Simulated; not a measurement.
# AlRh: from a guess to a relaxed structure, part 2 of 2

Aim: relax a trial structure of AlRh and see where it ends.

DFT PBE, scalar-relativistic, plane waves, PAW. The steps go on from the part before.

### Step 4. Spin check on a coarse mesh

Input file input.yaml:

```yaml
crystal:
  lattice:
    - [3.0021276414, 0.0, 0.0]
    - [0.0, 3.0021276414, 0.0]
    - [0.0, 0.0, 3.0021276414]
  atoms:
    - { symbol: Al, position: [0.0, 0.0, 0.0] }
    - { symbol: Rh, position: [0.5, 0.5, 0.5], spin: 1.0 }
basis:
  ecutwfc: 420
kpoints:
  mp_grid: { grid: [6, 6, 6] }
hamiltonian:
  xc: pbe
scf:
  occupations: { method: gaussian, width: 0.1 }
  lower_state_search: "off"
output:
  forces: true
  stress: true
  eigenvalues: true
  populations: true
magnetization:
  spin_polarized: true
```

The run is started by

```bash
$ dft run input.yaml --threads 1 --pin off --max-ram 2560MiB --backend cpu --events-out ev --progress --plain --runs-dir out
```

The log of the run (excerpt; [...] marks lines left out):

```text
[...]
SCF converged after 14 iterations
Magnetization: 0.0000 μB (10.0000 up, 10.0000 down)
Absolute magnetization: 0.0000 μB (∫|ρ↑−ρ↓|, with the PAW one-centre terms)
Spin contamination: 0.0000 ħ² per cell (⟨S²⟩ above its minimum at these occupations)
Per-site moments (μB) at R_I (Å): [(1.391561506710156e-7, 1.072466506178042), (1.2396951553463207e-6, 1.072466506178042)]
Free energy (F): -6942.543378 eV
[...]
E sigma→0 (E₀):  -6942.542315 eV
Entropy (-TS):   -0.002127 eV (-1.063 meV/atom)
Fermi energy:    16.636801 eV
[...]
--- Forces (eV/Å), atoms counted from 1 ---
  atom   1  Al    -0.00000000     0.00000000     0.00000000
  atom   2  Rh     0.00000000     0.00000000     0.00000000
[...]
--- Stress (GPa, compression-positive) ---
       -0.027473       0.000000       0.000000
       -0.000000      -0.027473       0.000000
        0.000000       0.000000      -0.027473
  P = ⅓ Tr σ = -0.0275 GPa (-0.275 kbar)
--- Band table (eV; the first three rows and the last of 40) ---
  k-point 0 ↑: bands = ["-62.1757", "-30.0468", "-30.0468", "-30.0468", "5.9436", "11.8087", "11.8087", "14.9384", "14.9384", "14.9384", "21.5738", "21.5738", "21.5738", "26.0197", "26.0197"]
[...]
--- Löwdin populations: 2 sites ---
  site symbol       q [e]    m [muB]
     0     Al      2.9683     0.0000
     1     Rh     16.9180     0.0000
  spilling = 0.005683 (of n_electrons = 20.000000)
```

Run time: 2.1 s. Hardware: 1 thread of Intel Xeon Platinum 8259CL at 2.50GHz (Skylake/Cascade Lake), shared host; peak memory 0.33 GiB.

Per atom:

| atom | Löwdin electrons |
| --- | --- |
| Al1 | 2.97 |
| Rh2 | 16.92 |

The same cell is solved with trial moments on Rh. The largest site moment that stays is 0.00 μB and the cell's total 0.00 μB. The workflow keeps spin only above 0.25 μB on a site, so the next run goes without spin.

### Step 5. Full relaxation

The end of the coarse run is made exact in the group found at a tolerance of 0.06 Å and reduced to its primitive cell.

Input file input.yaml:

```yaml
crystal:
  lattice:
    - [3.0021276414, 0.0, 0.0]
    - [0.0, 3.0021276414, 0.0]
    - [0.0, 0.0, 3.0021276414]
  atoms:
    - { symbol: Al, position: [0.0, 0.0, 0.0] }
    - { symbol: Rh, position: [0.5, 0.5, 0.5] }
basis:
  ecutwfc: 420
kpoints:
  mp_grid: { grid: [18, 18, 18] }
hamiltonian:
  xc: pbe
scf:
  occupations: { method: gaussian, width: 0.1 }
output:
  forces: true
  stress: true
  eigenvalues: true
  write_density: true
  write_potential: true
  elf: true
  volumetric_format: npy
relax:
  adjacent_minimum: "off"
  f_tol: 0.01
  max_steps: 80
  cell: { stress_tol: 0.05 }
```

The run is started by

```bash
$ dft run input.yaml --threads 1 --pin off --max-ram 2560MiB --backend cpu --events-out ev --progress --plain --runs-dir out
```

The log of the run (excerpt; [...] marks lines left out):

```text
Warning: RAYON_NUM_THREADS=1 ignored (pool sized by the plan → 1); use --threads N
[...]
[... 4 set-up lines as earlier in the session ...]
[...]
Crystal: 2 atoms, lattice volume = 27.057 Å³
Basis set: ecut = 420 eV, 515 PW (Γ), exchange–correlation on 48×48×48 points (8 copies of the dense FFT grid, shifted against one another)
Bands: 14, of which v1, the nominal top of the filled ones, is band 10 counted from 1 (9 counted from 0)
[... 2 set-up lines as earlier in the session ...]
k-points: 220 of 5832
[...]
SCF iter   1: F=—  HF=-6942.543471 eV  |F-HF|=—  |Δ(HF+E_count)|=         —  Δρ=1.61e-3  dr2=3.26e-4  ethr=1.77e-3  ⟨swp⟩=4.8  Hψ=14895  notcnv=0
[...]
--- Stress (GPa, compression-positive) ---
        0.033816      -0.000000      -0.000000
        0.000000       0.033816       0.000000
       -0.000000       0.000000       0.033816
  P = ⅓ Tr σ = 0.0338 GPa (0.338 kbar)
--- Band table (eV; the first three rows and the last of 220) ---
  k-point 0: bands = ["-62.1653", "-30.0353", "-30.0353", "-30.0353", "5.9563", "11.8200", "11.8200", "14.9535", "14.9535", "14.9535", "21.5968", "21.5968", "21.5968", "26.0430"]
[...]
--- Relaxed structure (2 steps of the walk, 2 accepted, 1 SCFs on fresh bases) ---
  F+E_penalty+E_count = -6942.54423887 eV   max|allowed force component| = 2.600e-29 eV/Å   (the final SCF, on the basis selected at the relaxed cell)
  cell:  # Å, volume = 27.0300 Å³
    - [3.001109721088005, 3.209883240645393e-35, 3.209883240645393e-35]
    - [3.209883240645393e-35, 3.001109721088005, 0.0]
    - [3.209883240645393e-35, 0.0, 3.001109721088005]
  atoms:
    - { symbol: Al, position: [-5.220716732635268e-38, 2.6103583663176346e-39, -5.220716732635268e-39] }
    - { symbol: Rh, position: [0.5, 0.5, 0.5] }
```

Run time: 15 s. Hardware: 1 thread of Intel Xeon Platinum 8259CL at 2.50GHz (Skylake/Cascade Lake), shared host; peak memory 0.44 GiB.

Step by step:

| step | E - E(step 1) (eV/cell) | largest force component (eV/Å) | pressure (GPa) | volume (Å³) |
| --- | --- | --- | --- | --- |
| 1 | 0.0000 | 0.0000 | -0.16 | 27.06 |
| 2 | 0.0000 | 0.0000 | 0.03 | 27.03 |
| 3 | 0.0000 | 0.0000 | 0.03 | 27.03 |

Step 1 is the start. Step 3 repeats the geometry before it on a plane-wave basis chosen anew for that cell, so its energy need not be comparable with the rows above.

|  | before | after | change |
| --- | --- | --- | --- |
| a (Å) | 3.002 | 3.001 | 0.0 % |
| b (Å) | 3.002 | 3.001 | 0.0 % |
| c (Å) | 3.002 | 3.001 | 0.0 % |
| volume (Å³/atom) | 13.53 | 13.51 | -0.1 % |
| shortest distance (Å) | 2.600 | 2.599 | 0.0 % |
| space group (0.01 Å) | Pm-3m | Pm-3m | same |

The run keeps the 48 symmetry operations of the start, so it could not have lowered the symmetry.

Density in a lattice plane of the grid's cell (edges 3.00 and 3.00 Å, at 0.000 of the third edge), which holds Al.

Ten even steps from '0' (0.06 e/Å³) to '9' (0.27 e/Å³):
```
000023567766666776532000
000134677766666777643100
112346777777677777764321
334567888777777788876543
556678888887778888887665
667778888888888888887776
677778888888888888887777
667777888999999988877776
666677788999999988777666
666677788999999988777666
666677788999999988777666
667777888999999988877776
677778888888888888887777
667778888888888888887776
556678888887778888887665
334567888777777788876543
112346777777677777764321
000134677766666777643100
000023567766666776532000
000013566666666666531000
```
Columns run along the first of these edges and rows up along the second, over one cell in 24 and 20 even steps from the bottom left corner. Atoms in the plane (fractional): Al at (1.00, 1.00).

ELF in the same plane.

Values, 12 rows by 12 columns:
```
0.08 0.04 0.07 0.29 0.43 0.42 0.40 0.42 0.43 0.29 0.07 0.04
0.03 0.07 0.22 0.42 0.46 0.42 0.39 0.42 0.46 0.42 0.22 0.07
0.21 0.29 0.42 0.49 0.45 0.40 0.37 0.40 0.45 0.49 0.42 0.29
0.40 0.43 0.46 0.45 0.41 0.36 0.35 0.36 0.41 0.45 0.46 0.43
0.42 0.42 0.42 0.40 0.36 0.34 0.33 0.34 0.36 0.40 0.42 0.42
0.40 0.40 0.39 0.37 0.35 0.33 0.32 0.33 0.35 0.37 0.39 0.40
0.42 0.42 0.42 0.40 0.36 0.34 0.33 0.34 0.36 0.40 0.42 0.42
0.40 0.43 0.46 0.45 0.41 0.36 0.35 0.36 0.41 0.45 0.46 0.43
0.21 0.29 0.42 0.49 0.45 0.40 0.37 0.40 0.45 0.49 0.42 0.29
0.03 0.07 0.22 0.42 0.46 0.42 0.39 0.42 0.46 0.42 0.22 0.07
0.08 0.04 0.07 0.29 0.43 0.42 0.40 0.42 0.43 0.29 0.07 0.04
0.16 0.08 0.03 0.21 0.40 0.42 0.40 0.42 0.40 0.21 0.03 0.08
```
Columns run along the first of these edges and rows up along the second, over one cell in 12 and 12 even steps from the bottom left corner. Atoms in the plane (fractional): Al at (1.00, 1.00).

Both are smooth fields of the valence electrons: close to the nuclei they are not physical.

Maxima of ELF outside the ion cores: 0.50 on the Al–Rh line, 1.0 Å from Al; 0.49 beside Al, off the lines to its neighbours, 1.1 Å from Al.

### Step 6. What came out

The summary covers parts 1 to 2. Changes of volume or cell count from the first structure of part 1.

| quantity | value |
| --- | --- |
| symmetry at the end (tolerance 0.05 Å) | space group Pm-3m (No. 221) |
| conventional cell | a = 3.001 Å, b = 3.001 Å, c = 3.001 Å, α = 90.00°, β = 90.00°, γ = 90.00° |
| volume | 13.51 Å³/atom |
| energy over the elements | -1.08 eV/atom |
| gap on the mesh | none (metal) |

In words: The space group Pm-3m (No. 221) is kept, and the volume per atom grows by 2.4 % from the first guess. It lies below the elements, which doesn't yet make it stable: competing phases were not computed in this session. No finished test with a distortion of lower symmetry is shown, so the end may be a saddle point. Other magnetic orders were not searched.
